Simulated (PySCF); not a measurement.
# SiHBr (SMILES [SiH]Br) at r2SCAN/STO-3G

Aim: the vertical ionisation energy of SiHBr at r2SCAN/STO-3G, from 2 runs. The job is set up through a Python script.

The results are computed with PySCF 2.14.0.

6 further runs of the same task are left out: 6 set aside as unsound or not needed.

**1. The system as given**

SiHBr has 3 atoms, charge 0, and is taken as a singlet. As SMILES, `[SiH]Br`. Geometry: relaxed at PBE0-D4/def2-TZVP.

Bond lengths: Si1–Br2 2.245 Å, Si1–H3 1.527 Å. Angles: Br2–Si1–H3 94.0°.

**2. A single-point energy at r2SCAN/STO-3G**

run.py reads:

```python
# [SiH]Br
from pyscf import gto, dft

mol = gto.M(
    atom='''
Si    -0.624700     0.521900    -0.296100
Br     1.340900     0.401500     0.781400
H     -0.727100    -0.988300    -0.498600
''',
    verbose=4,
    max_memory=1860,
    spin=0,
    basis='sto-3g',
)

mf = dft.RKS(mol)
mf.xc = 'r2scan'
mf.grids.level = 5
mf.conv_tol = 1e-10
mf.kernel()
if not mf.converged:
    mf = mf.newton().run(mf.mo_coeff, mf.mo_occ)

etot = mf.e_tot
print('E(%s) = %.9f' % ('R2SCAN', etot))
```

Launch:

```console
$ OMP_NUM_THREADS=1 python run.py
```

The log of the run:

```text
PySCF version 2.14.0

[INPUT] num. atoms = 3
[INPUT] num. electrons = 50
[INPUT] charge = 0
[INPUT] spin (= nelec alpha-beta = 2S) = 0
[INPUT] symmetry False subgroup None
[INPUT] Mole.unit = angstrom
[INPUT] Symbol           X                Y                Z      unit          X                Y                Z       unit  Magmom
[INPUT]  1 Si    -0.624700000000   0.521900000000  -0.296100000000 AA   -1.180511910016   0.986248064411  -0.559547905484 Bohr   0.0
[INPUT]  2 Br     1.340900000000   0.401500000000   0.781400000000 AA    2.533933760429   0.758725039013   1.476631993735 Bohr   0.0
[INPUT]  3 H     -0.727100000000  -0.988300000000  -0.498600000000 AA   -1.374019865171  -1.867616328908  -0.942217445708 Bohr   0.0

nuclear repulsion = 126.973584231117
number of shells = 14
number of NR pGTOs = 84
number of NR cGTOs = 28
basis = sto-3g
ecp = {}

******** <class 'pyscf.dft.rks.RKS'> ********
method = RKS
initial guess = minao
damping factor = 0
level_shift factor = 0
DIIS = <class 'pyscf.scf.diis.CDIIS'>
diis_start_cycle = 1
diis_space = 8
diis_damp = 0
SCF conv_tol = 1e-10
SCF conv_tol_grad = None
SCF max_cycles = 50
direct_scf = True
direct_scf_tol = 1e-13
XC library pyscf.dft.libxc version 7.0.0
    S. Lehtola, C. Steigemann, M. J.T. Oliveira, and M. A.L. Marques.,  SoftwareX 7, 1–5 (2018)
XC functionals = r2scan
    J. W. Furness, A. D. Kaplan, J. Ning, J. P. Perdew, and J. Sun.,  J. Phys. Chem. Lett. 11, 8208-8215 (2020)
    J. W. Furness, A. D. Kaplan, J. Ning, J. P. Perdew, and J. Sun.,  J. Phys. Chem. Lett. 11, 9248-9248 (2020)
    J. W. Furness, A. D. Kaplan, J. Ning, J. P. Perdew, and J. Sun.,  J. Phys. Chem. Lett. 11, 8208-8215 (2020)
    J. W. Furness, A. D. Kaplan, J. Ning, J. P. Perdew, and J. Sun.,  J. Phys. Chem. Lett. 11, 9248-9248 (2020)
radial grids:
    Treutler-Ahlrichs [JCP 102, 346 (1995); DOI:10.1063/1.469408] (M4) radial grids

becke partition: Becke, JCP 88, 2547 (1988); DOI:10.1063/1.454033
pruning grids: <function nwchem_prune>
grids dens level: 5
symmetrized grids: False
atomic radii adjust function: <function treutler_atomic_radii_adjust>
small_rho_cutoff = 0
Set gradient conv threshold to 1e-05
Initial guess from minao.
tot grids = 111832
init E= -2829.14215374757
  HOMO = -0.306791911130611  LUMO = -0.153178007534998  gap/eV = 4.18005
cycle= 1 E= -2832.67582891953  delta_E= -3.53  |g|= 0.34  |ddm|= 2.07
  HOMO = -0.0389500458555996  LUMO = -0.0177424010375431  gap/eV = 0.57709
cycle= 2 E= -2831.85797933227  delta_E= 0.818  |g|= 1.26  |ddm|= 3.31
  HOMO = -0.103939614616512  LUMO = -0.00109690735493673  gap/eV = 2.79849
cycle= 3 E= -2832.77155993012  delta_E= -0.914  |g|= 0.0277  |ddm|= 2.48
  HOMO = -0.10560817367353  LUMO = -0.00287758304832547  gap/eV = 2.79544
cycle= 4 E= -2832.7720197139  delta_E= -0.00046  |g|= 0.00553  |ddm|= 0.0919
  HOMO = -0.105569794808789  LUMO = -0.00242272821957545  gap/eV = 2.80677
cycle= 5 E= -2832.77204195381  delta_E= -2.22e-05  |g|= 0.00123  |ddm|= 0.0174
  HOMO = -0.105575973322375  LUMO = -0.00228365916492407  gap/eV = 2.81073
cycle= 6 E= -2832.77204295737  delta_E= -1e-06  |g|= 0.000195  |ddm|= 0.00305
  HOMO = -0.105565867753384  LUMO = -0.00224020772009548  gap/eV = 2.81163
cycle= 7 E= -2832.7720429796  delta_E= -2.22e-08  |g|= 4.12e-05  |ddm|= 0.000428
  HOMO = -0.105565710229044  LUMO = -0.00223581796859618  gap/eV = 2.81175
cycle= 8 E= -2832.77204298086  delta_E= -1.26e-09  |g|= 1.5e-06  |ddm|= 0.000134
  HOMO = -0.105565691044354  LUMO = -0.00223583525860888  gap/eV = 2.81175
cycle= 9 E= -2832.77204298086  delta_E= -1.82e-12  |g|= 1.56e-07  |ddm|= 4.07e-06
  HOMO = -0.105565702784394  LUMO = -0.00223588534229641  gap/eV = 2.81175
Extra cycle  E= -2832.77204298086  delta_E= 4.55e-12  |g|= 2.68e-07  |ddm|= 1.13e-06
converged SCF energy = -2832.77204298086
E(R2SCAN) = -2832.772042981
```

Run time: 3.9 s. Hardware: 1 thread of Arm Neoverse V1, shared host; peak memory 0.22 GiB.

**3. The doublet cation**

input.py reads:

```python
from pyscf import gto, dft

mol = gto.M(
    atom=[
    ('Si', (-0.624700, 0.521900, -0.296100)),
    ('Br', (1.340900, 0.401500, 0.781400)),
    ('H', (-0.727100, -0.988300, -0.498600)),
],
    verbose=3,
    spin=1,
    max_memory=1860,
    basis='sto-3g',
    charge=1,
)

mf = dft.UKS(mol)
mf.xc = 'r2scan'
mf.grids.level = 5
mf.conv_tol = 1e-10
mf.kernel()
if not mf.converged:
    mf = mf.newton().run(mf.mo_coeff, mf.mo_occ)

e_final = mf.e_tot
print('E = %.10f Eh' % e_final)
```

Launch:

```console
$ OMP_NUM_THREADS=1 python input.py
```

The log of the run:

```text
WARN: HOMO -0.306791911130613 >= LUMO -0.306791911130618

converged SCF energy = -2832.52385953284  <S^2> = 0.75376155  2S+1 = 2.003758
E = -2832.5238595328 Eh
```

Run time: 8.1 s. Hardware: 1 thread of Arm Neoverse V1, shared host; peak memory 0.23 GiB.

**4. What came out**

Level: r2SCAN/STO-3G.

| quantity | value |
| --- | --- |
| singlet SiHBr: total energy | -2832.77204 Eh |
| singlet SiHBr: dipole moment | 1.57 D |
| singlet SiHBr: HOMO energy | -2.87 eV |
| singlet SiHBr: LUMO energy | -0.06 eV |
| singlet SiHBr: HOMO–LUMO gap | 2.81 eV |
| doublet cation: total energy | -2832.52386 Eh |
| doublet cation: HOMO energy (highest over α and β) | -11.94 eV |
| doublet cation: LUMO energy (lowest over α and β) | -10.53 eV |
| doublet cation: ⟨S²⟩ | 0.754 |
| vertical ionisation energy (to the doublet cation) | 6.753 eV |

What this shows: Removing an electron at fixed nuclei costs 6.75 eV (156 kcal/mol). −ε(HOMO) before ionisation, 2.87 eV, is 3.88 eV below this ionisation energy. In a minimal basis such a difference can be off by several eV, whatever the method.
